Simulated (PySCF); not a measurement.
# Solver options tried on Ra

Do solver options change the result for Ra, or only the number of cycles?

The runs use PySCF 2.14.0; method and basis as typed in the scripts.

2 further runs of the same task are left out: 2 that didn't finish.

## Step 1: The atom

Ra: 1 atom, charge 0, spin multiplicity 1.

## Step 2: Base script

Contents of input.py:

```python
from pyscf import gto, scf

mol = gto.M(
    atom='Ra 0 0 0',
    basis='jorge-dzp-dkh',
    charge=0,
    spin=0,
    verbose=4,
)
mf = scf.RHF(mol)
mf = mf.sfx2c1e()
mf.kernel()
mf.analyze()
print('orbital energies (hartree):', mf.mo_energy[..., max(0, mol.nelec[1]-3):mol.nelec[0]+3].round(4))
```

Run with:

```sh
$ OMP_NUM_THREADS=1 python input.py
```

The log of this run is left out.

It gives: E(SCF) = -24961.825692 Eh, 6 cycles.

## Step 3: Initial guess atom

Run 1 changes initial guess: minao → atom.

input.py: that of step 2 with these lines changed.

```diff
@@ -11,2 +11,3 @@
 mf = mf.sfx2c1e()
+mf.init_guess = 'atom'
 mf.kernel()
```

Run with:

```sh
$ OMP_NUM_THREADS=1 python input.py
```

What it wrote:

```text
PySCF version 2.14.0

[INPUT] verbose = 4
[INPUT] num. atoms = 1
[INPUT] num. electrons = 88
[INPUT] charge = 0
[INPUT] spin (= nelec alpha-beta = 2S) = 0
[INPUT] symmetry False subgroup None
[INPUT] Mole.unit = angstrom
[INPUT] Symbol           X                Y                Z      unit          X                Y                Z       unit  Magmom
[INPUT]  1 Ra     0.000000000000   0.000000000000   0.000000000000 AA    0.000000000000   0.000000000000   0.000000000000 Bohr   0.0

nuclear repulsion = 0
number of shells = 20
number of NR pGTOs = 143
number of NR cGTOs = 54
basis = jorge-dzp-dkh
ecp = {}

******** <class 'pyscf.x2c.sfx2c1e.sfX2C1eRHF'> ********
method = sfX2C1eRHF
initial guess = atom
damping factor = 0
level_shift factor = 0
DIIS = <class 'pyscf.scf.diis.CDIIS'>
diis_start_cycle = 1
diis_space = 8
diis_damp = 0
SCF conv_tol = 1e-09
SCF conv_tol_grad = None
SCF max_cycles = 50
direct_scf = True
direct_scf_tol = 1e-13

******** <class 'pyscf.x2c.sfx2c1e.SpinFreeX2CHelper'> ********
approx = 1e
xuncontract = 1
Set gradient conv threshold to 3.16228e-05
Initial guess from superposition of atomic densities.
Spherically averaged atomic HF for {'Ra'}

******** <class 'pyscf.scf.atom_hf.AtomSphAverageRHF'> ********
method = AtomSphAverageRHF
initial guess = minao
damping factor = 0
level_shift factor = 0
DIIS = <class 'pyscf.scf.diis.CDIIS'>
diis_start_cycle = 1
diis_space = 8
diis_damp = 0
SCF conv_tol = 1e-09
SCF conv_tol_grad = None
SCF max_cycles = 50
direct_scf = True
direct_scf_tol = 1e-13
atom = Ra
Set gradient conv threshold to 3.16228e-05
Initial guess from minao.
init E= -16411.0889998998
cycle= 1 E= -22327.010285488  delta_E= -5.92e+03  |g|=    0  |ddm|= 47.6
cycle= 2 E= -22327.5023422903  delta_E= -0.492  |g|=    0  |ddm|= 8.11
cycle= 3 E= -22327.5419907491  delta_E= -0.0396  |g|=    0  |ddm|= 3.32
cycle= 4 E= -22327.5438475547  delta_E= -0.00186  |g|=    0  |ddm|= 0.464
cycle= 5 E= -22327.5438479874  delta_E= -4.33e-07  |g|=    0  |ddm|= 0.0153
cycle= 6 E= -22327.5438479884  delta_E= -9.86e-10  |g|=    0  |ddm|= 0.000629
Extra cycle  E= -22327.5438479884  delta_E= 7.28e-12  |g|=    0  |ddm|= 1.68e-05
Atomic HF for atom  Ra  converged. SCF energy = -22327.5438479884

init E= -23558.477690964
  HOMO = -0.236775672420023  LUMO = -0.00379319314938156  gap/eV = 6.33978
cycle= 1 E= -24961.5644204349  delta_E= -1.4e+03  |g|= 7.02  |ddm|= 43.2
  HOMO = -0.122776346953166  LUMO = 0.255817683736413  gap/eV = 10.30207
cycle= 2 E= -24961.8205989981  delta_E= -0.256  |g|= 0.16  |ddm|= 11.1
  HOMO = -0.16011782175467  LUMO = 0.154597902300917  gap/eV = 8.56385
cycle= 3 E= -24961.8255562649  delta_E= -0.00496  |g|= 0.0198  |ddm|= 0.524
  HOMO = -0.158122093654923  LUMO = 0.16133346547217  gap/eV = 8.69283
cycle= 4 E= -24961.8256847625  delta_E= -0.000128  |g|= 0.00308  |ddm|= 0.23
  HOMO = -0.158462229398257  LUMO = 0.159828114683538  gap/eV = 8.66112
cycle= 5 E= -24961.8256924583  delta_E= -7.7e-06  |g|= 9.16e-05  |ddm|= 0.0686
  HOMO = -0.158448714085598  LUMO = 0.159860133215394  gap/eV = 8.66162
cycle= 6 E= -24961.8256924606  delta_E= -2.35e-09  |g|= 6.65e-06  |ddm|= 0.00125
  HOMO = -0.158448442709122  LUMO = 0.159860888615982  gap/eV = 8.66164
cycle= 7 E= -24961.8256924607  delta_E= -2.18e-11  |g|= 3.26e-07  |ddm|= 7.21e-05
  HOMO = -0.158448493567231  LUMO = 0.159860676507147  gap/eV = 8.66163
Extra cycle  E= -24961.8256924607  delta_E= -7.28e-12  |g|= 4.26e-08  |ddm|= 2.68e-06
converged SCF energy = -24961.8256924607
**** SCF Summaries ****
Total Energy =                      -24961.825692460661230
Nuclear Repulsion Energy =               0.000000000000000
One-electron Energy =               -33932.499006371333962
Two-electron Energy =                 8970.673313910674551
Two-electron Coulomb Energy =         9410.921723876637770
DFT Exchange-Correlation Energy =     -440.248409965963219
HOMO-LUMO gap [eV] =                     8.661633700599745
**** MO energy ****
MO #1   energy= -3845.17732840806  occ= 2
MO #2   energy= -712.687919702258  occ= 2
MO #3   energy= -605.531756829832  occ= 2
MO #4   energy= -605.531756829788  occ= 2
MO #5   energy= -605.531756829761  occ= 2
MO #6   energy= -180.147319139634  occ= 2
MO #7   energy= -148.995213097692  occ= 2
MO #8   energy= -148.995213097671  occ= 2
MO #9   energy= -148.995213097652  occ= 2
MO #10  energy= -118.879872584534  occ= 2
MO #11  energy= -118.879872584422  occ= 2
MO #12  energy= -118.879872584418  occ= 2
MO #13  energy= -118.879872584413  occ= 2
MO #14  energy= -118.879872584372  occ= 2
MO #15  energy= -45.894545517237   occ= 2
MO #16  energy= -35.4616615520251  occ= 2
MO #17  energy= -35.4616615520145  occ= 2
MO #18  energy= -35.4616615520033  occ= 2
MO #19  energy= -23.5538478255252  occ= 2
MO #20  energy= -23.5538478255068  occ= 2
MO #21  energy= -23.5538478255019  occ= 2
MO #22  energy= -23.553847825486   occ= 2
MO #23  energy= -23.5538478254543  occ= 2
MO #24  energy= -11.4178207844811  occ= 2
MO #25  energy= -11.4178207844739  occ= 2
MO #26  energy= -11.4178207844675  occ= 2
MO #27  energy= -11.4178207844603  occ= 2
MO #28  energy= -11.4178207844589  occ= 2
MO #29  energy= -11.417820784449   occ= 2
MO #30  energy= -11.417820784448   occ= 2
MO #31  energy= -9.81991647683841  occ= 2
MO #32  energy= -6.88846019350014  occ= 2
MO #33  energy= -6.8884601934979   occ= 2
MO #34  energy= -6.88846019348977  occ= 2
MO #35  energy= -2.98655921428006  occ= 2
MO #36  energy= -2.98655921427774  occ= 2
MO #37  energy= -2.98655921426289  occ= 2
MO #38  energy= -2.98655921425817  occ= 2
MO #39  energy= -2.98655921424551  occ= 2
MO #40  energy= -1.53331996756296  occ= 2
MO #41  energy= -0.833325152927181 occ= 2
MO #42  energy= -0.833325152922815 occ= 2
MO #43  energy= -0.833325152920333 occ= 2
MO #44  energy= -0.158448493567231 occ= 2
MO #45  energy= 0.159860676507147  occ= 0
MO #46  energy= 0.15986067651649   occ= 0
MO #47  energy= 0.15986067652659   occ= 0
MO #48  energy= 0.159860676533461  occ= 0
MO #49  energy= 0.159860676536937  occ= 0
MO #50  energy= 0.478002041226475  occ= 0
MO #51  energy= 0.58047714061275   occ= 0
MO #52  energy= 0.580477140616016  occ= 0
MO #53  energy= 0.580477140625636  occ= 0
MO #54  energy= 3268.88262043037   occ= 0
 ** Mulliken pop on meta-lowdin orthogonal AOs  **
 ** Mulliken pop  **
pop of  0 Ra 1s           2.00000
pop of  0 Ra 2s           1.99991
pop of  0 Ra 3s           1.99996
pop of  0 Ra 4s           2.00000
pop of  0 Ra 5s           1.99985
pop of  0 Ra 6s           1.99945
pop of  0 Ra 7s           1.98712
pop of  0 Ra 8s           0.00715
pop of  0 Ra 9s           0.00656
pop of  0 Ra 2px          2.00000
pop of  0 Ra 2py          2.00000
pop of  0 Ra 2pz          2.00000
pop of  0 Ra 3px          2.00000
pop of  0 Ra 3py          2.00000
pop of  0 Ra 3pz          2.00000
pop of  0 Ra 4px          2.00000
pop of  0 Ra 4py          2.00000
pop of  0 Ra 4pz          2.00000
pop of  0 Ra 5px          2.00000
pop of  0 Ra 5py          2.00000
pop of  0 Ra 5pz          2.00000
pop of  0 Ra 6px          1.99984
pop of  0 Ra 6py          1.99984
pop of  0 Ra 6pz          1.99984
pop of  0 Ra 7px          0.00016
pop of  0 Ra 7py          0.00016
pop of  0 Ra 7pz          0.00016
pop of  0 Ra 3dxy         2.00000
pop of  0 Ra 3dyz         2.00000
pop of  0 Ra 3dz^2        2.00000
pop of  0 Ra 3dxz         2.00000
pop of  0 Ra 3dx2-y2      2.00000
pop of  0 Ra 4dxy         2.00000
pop of  0 Ra 4dyz         2.00000
pop of  0 Ra 4dz^2        2.00000
pop of  0 Ra 4dxz         2.00000
pop of  0 Ra 4dx2-y2      2.00000
pop of  0 Ra 5dxy         1.99999
pop of  0 Ra 5dyz         1.99999
pop of  0 Ra 5dz^2        1.99999
pop of  0 Ra 5dxz         1.99999
pop of  0 Ra 5dx2-y2      1.99999
pop of  0 Ra 6dxy         0.00001
pop of  0 Ra 6dyz         0.00001
pop of  0 Ra 6dz^2        0.00001
pop of  0 Ra 6dxz         0.00001
pop of  0 Ra 6dx2-y2      0.00001
pop of  0 Ra 4f-3         2.00000
pop of  0 Ra 4f-2         2.00000
pop of  0 Ra 4f-1         2.00000
pop of  0 Ra 4f+0         2.00000
pop of  0 Ra 4f+1         2.00000
pop of  0 Ra 4f+2         2.00000
pop of  0 Ra 4f+3         2.00000
 ** Mulliken atomic charges  **
charge of    0Ra =      0.00000
Dipole moment(X, Y, Z, Debye): -0.00000, -0.00000,  0.00000
orbital energies (hartree): [-0.8333 -0.8333 -0.1584  0.1599  0.1599  0.1599]
```

Wall time 2 s (1 thread of Intel Xeon Platinum 8488C, shared host); peak memory 0.14 GiB.

Outcome: E(SCF) = -24961.825692 Eh (no change), 7 cycles.

## Step 4: Initial guess mod_huckel

Run 2 changes initial guess: minao → mod_huckel.

input.py: that of step 2 with these lines changed.

```diff
@@ -11,2 +11,3 @@
 mf = mf.sfx2c1e()
+mf.init_guess = 'mod_huckel'
 mf.kernel()
```

Run with:

```sh
$ OMP_NUM_THREADS=1 python input.py
```

What it wrote:

```text
PySCF version 2.14.0

[INPUT] verbose = 4
[INPUT] num. atoms = 1
[INPUT] num. electrons = 88
[INPUT] charge = 0
[INPUT] spin (= nelec alpha-beta = 2S) = 0
[INPUT] symmetry False subgroup None
[INPUT] Mole.unit = angstrom
[INPUT] Symbol           X                Y                Z      unit          X                Y                Z       unit  Magmom
[INPUT]  1 Ra     0.000000000000   0.000000000000   0.000000000000 AA    0.000000000000   0.000000000000   0.000000000000 Bohr   0.0

nuclear repulsion = 0
number of shells = 20
number of NR pGTOs = 143
number of NR cGTOs = 54
basis = jorge-dzp-dkh
ecp = {}

******** <class 'pyscf.x2c.sfx2c1e.sfX2C1eRHF'> ********
method = sfX2C1eRHF
initial guess = mod_huckel
damping factor = 0
level_shift factor = 0
DIIS = <class 'pyscf.scf.diis.CDIIS'>
diis_start_cycle = 1
diis_space = 8
diis_damp = 0
SCF conv_tol = 1e-09
SCF conv_tol_grad = None
SCF max_cycles = 50
direct_scf = True
direct_scf_tol = 1e-13

******** <class 'pyscf.x2c.sfx2c1e.SpinFreeX2CHelper'> ********
approx = 1e
xuncontract = 1
Set gradient conv threshold to 3.16228e-05
Initial guess from on-the-fly Huckel, doi:10.1021/acs.jctc.8b01089,
employing the updated GWH rule from doi:10.1021/ja00480a005.
Spherically averaged atomic HF for {'Ra'}

******** <class 'pyscf.scf.atom_hf.AtomSphAverageRHF'> ********
method = AtomSphAverageRHF
initial guess = minao
damping factor = 0
level_shift factor = 0
DIIS = <class 'pyscf.scf.diis.CDIIS'>
diis_start_cycle = 1
diis_space = 8
diis_damp = 0
SCF conv_tol = 1e-09
SCF conv_tol_grad = None
SCF max_cycles = 50
direct_scf = True
direct_scf_tol = 1e-13
atom = Ra
Set gradient conv threshold to 3.16228e-05
Initial guess from minao.
init E= -16411.0889998998
cycle= 1 E= -22327.010285488  delta_E= -5.92e+03  |g|=    0  |ddm|= 47.6
cycle= 2 E= -22327.5023422903  delta_E= -0.492  |g|=    0  |ddm|= 8.11
cycle= 3 E= -22327.5419907491  delta_E= -0.0396  |g|=    0  |ddm|= 3.32
cycle= 4 E= -22327.5438475547  delta_E= -0.00186  |g|=    0  |ddm|= 0.464
cycle= 5 E= -22327.5438479874  delta_E= -4.33e-07  |g|=    0  |ddm|= 0.0153
cycle= 6 E= -22327.5438479884  delta_E= -9.86e-10  |g|=    0  |ddm|= 0.000629
Extra cycle  E= -22327.5438479884  delta_E= 7.28e-12  |g|=    0  |ddm|= 1.68e-05
Atomic HF for atom  Ra  converged. SCF energy = -22327.5438479884

init E= -23558.477690964
  HOMO = -0.236775672419778  LUMO = -0.00379319314939317  gap/eV = 6.33978
cycle= 1 E= -24961.564420435  delta_E= -1.4e+03  |g|= 7.02  |ddm|= 43.2
  HOMO = -0.122776346952741  LUMO = 0.255817683736207  gap/eV = 10.30207
cycle= 2 E= -24961.8205989981  delta_E= -0.256  |g|= 0.16  |ddm|= 11.1
  HOMO = -0.16011782175516  LUMO = 0.154597902300629  gap/eV = 8.56385
cycle= 3 E= -24961.8255562649  delta_E= -0.00496  |g|= 0.0198  |ddm|= 0.524
  HOMO = -0.158122093654704  LUMO = 0.161333465471584  gap/eV = 8.69283
cycle= 4 E= -24961.8256847625  delta_E= -0.000128  |g|= 0.00308  |ddm|= 0.23
  HOMO = -0.158462229398699  LUMO = 0.159828114683552  gap/eV = 8.66112
cycle= 5 E= -24961.8256924583  delta_E= -7.7e-06  |g|= 9.16e-05  |ddm|= 0.0686
  HOMO = -0.158448714085575  LUMO = 0.159860133215261  gap/eV = 8.66162
cycle= 6 E= -24961.8256924606  delta_E= -2.35e-09  |g|= 6.65e-06  |ddm|= 0.00125
  HOMO = -0.158448442709277  LUMO = 0.159860888616461  gap/eV = 8.66164
cycle= 7 E= -24961.8256924607  delta_E= -2.18e-11  |g|= 3.26e-07  |ddm|= 7.21e-05
  HOMO = -0.158448493567108  LUMO = 0.15986067650733  gap/eV = 8.66163
Extra cycle  E= -24961.8256924607  delta_E=    0  |g|= 4.26e-08  |ddm|= 2.68e-06
converged SCF energy = -24961.8256924607
**** SCF Summaries ****
Total Energy =                      -24961.825692460653954
Nuclear Repulsion Energy =               0.000000000000000
One-electron Energy =               -33932.499006371333962
Two-electron Energy =                 8970.673313910680008
Two-electron Coulomb Energy =         9410.921723876641408
DFT Exchange-Correlation Energy =     -440.248409965961400
HOMO-LUMO gap [eV] =                     8.661633700601360
**** MO energy ****
MO #1   energy= -3845.17732840806  occ= 2
MO #2   energy= -712.687919702255  occ= 2
MO #3   energy= -605.531756829832  occ= 2
MO #4   energy= -605.531756829788  occ= 2
MO #5   energy= -605.531756829761  occ= 2
MO #6   energy= -180.147319139634  occ= 2
MO #7   energy= -148.995213097692  occ= 2
MO #8   energy= -148.995213097671  occ= 2
MO #9   energy= -148.995213097652  occ= 2
MO #10  energy= -118.879872584534  occ= 2
MO #11  energy= -118.879872584421  occ= 2
MO #12  energy= -118.879872584417  occ= 2
MO #13  energy= -118.879872584413  occ= 2
MO #14  energy= -118.879872584372  occ= 2
MO #15  energy= -45.8945455172366  occ= 2
MO #16  energy= -35.4616615520251  occ= 2
MO #17  energy= -35.4616615520152  occ= 2
MO #18  energy= -35.4616615520033  occ= 2
MO #19  energy= -23.5538478255252  occ= 2
MO #20  energy= -23.5538478255074  occ= 2
MO #21  energy= -23.5538478255023  occ= 2
MO #22  energy= -23.5538478254858  occ= 2
MO #23  energy= -23.5538478254543  occ= 2
MO #24  energy= -11.4178207844801  occ= 2
MO #25  energy= -11.4178207844736  occ= 2
MO #26  energy= -11.4178207844673  occ= 2
MO #27  energy= -11.4178207844599  occ= 2
MO #28  energy= -11.4178207844587  occ= 2
MO #29  energy= -11.4178207844485  occ= 2
MO #30  energy= -11.4178207844476  occ= 2
MO #31  energy= -9.81991647683855  occ= 2
MO #32  energy= -6.88846019349999  occ= 2
MO #33  energy= -6.88846019349791  occ= 2
MO #34  energy= -6.88846019348938  occ= 2
MO #35  energy= -2.98655921427955  occ= 2
MO #36  energy= -2.9865592142778   occ= 2
MO #37  energy= -2.98655921426264  occ= 2
MO #38  energy= -2.98655921425761  occ= 2
MO #39  energy= -2.98655921424559  occ= 2
MO #40  energy= -1.53331996756318  occ= 2
MO #41  energy= -0.833325152926949 occ= 2
MO #42  energy= -0.833325152922772 occ= 2
MO #43  energy= -0.833325152920613 occ= 2
MO #44  energy= -0.158448493567108 occ= 2
MO #45  energy= 0.15986067650733   occ= 0
MO #46  energy= 0.159860676516938  occ= 0
MO #47  energy= 0.159860676526336  occ= 0
MO #48  energy= 0.159860676532825  occ= 0
MO #49  energy= 0.159860676537079  occ= 0
MO #50  energy= 0.47800204122684   occ= 0
MO #51  energy= 0.580477140612542  occ= 0
MO #52  energy= 0.580477140615991  occ= 0
MO #53  energy= 0.580477140625744  occ= 0
MO #54  energy= 3268.88262043037   occ= 0
 ** Mulliken pop on meta-lowdin orthogonal AOs  **
 ** Mulliken pop  **
pop of  0 Ra 1s           2.00000
pop of  0 Ra 2s           1.99991
pop of  0 Ra 3s           1.99996
pop of  0 Ra 4s           2.00000
pop of  0 Ra 5s           1.99985
pop of  0 Ra 6s           1.99945
pop of  0 Ra 7s           1.98712
pop of  0 Ra 8s           0.00715
pop of  0 Ra 9s           0.00656
pop of  0 Ra 2px          2.00000
pop of  0 Ra 2py          2.00000
pop of  0 Ra 2pz          2.00000
pop of  0 Ra 3px          2.00000
pop of  0 Ra 3py          2.00000
pop of  0 Ra 3pz          2.00000
pop of  0 Ra 4px          2.00000
pop of  0 Ra 4py          2.00000
pop of  0 Ra 4pz          2.00000
pop of  0 Ra 5px          2.00000
pop of  0 Ra 5py          2.00000
pop of  0 Ra 5pz          2.00000
pop of  0 Ra 6px          1.99984
pop of  0 Ra 6py          1.99984
pop of  0 Ra 6pz          1.99984
pop of  0 Ra 7px          0.00016
pop of  0 Ra 7py          0.00016
pop of  0 Ra 7pz          0.00016
pop of  0 Ra 3dxy         2.00000
pop of  0 Ra 3dyz         2.00000
pop of  0 Ra 3dz^2        2.00000
pop of  0 Ra 3dxz         2.00000
pop of  0 Ra 3dx2-y2      2.00000
pop of  0 Ra 4dxy         2.00000
pop of  0 Ra 4dyz         2.00000
pop of  0 Ra 4dz^2        2.00000
pop of  0 Ra 4dxz         2.00000
pop of  0 Ra 4dx2-y2      2.00000
pop of  0 Ra 5dxy         1.99999
pop of  0 Ra 5dyz         1.99999
pop of  0 Ra 5dz^2        1.99999
pop of  0 Ra 5dxz         1.99999
pop of  0 Ra 5dx2-y2      1.99999
pop of  0 Ra 6dxy         0.00001
pop of  0 Ra 6dyz         0.00001
pop of  0 Ra 6dz^2        0.00001
pop of  0 Ra 6dxz         0.00001
pop of  0 Ra 6dx2-y2      0.00001
pop of  0 Ra 4f-3         2.00000
pop of  0 Ra 4f-2         2.00000
pop of  0 Ra 4f-1         2.00000
pop of  0 Ra 4f+0         2.00000
pop of  0 Ra 4f+1         2.00000
pop of  0 Ra 4f+2         2.00000
pop of  0 Ra 4f+3         2.00000
 ** Mulliken atomic charges  **
charge of    0Ra =      0.00000
Dipole moment(X, Y, Z, Debye): -0.00000, -0.00000,  0.00000
orbital energies (hartree): [-0.8333 -0.8333 -0.1584  0.1599  0.1599  0.1599]
```

Run time: 2 s. Hardware: 1 thread of Intel Xeon Platinum 8488C, shared host.

Result: E(SCF) = -24961.825692 Eh (no change), 7 cycles.

(Part 1 of 2 ends here.)
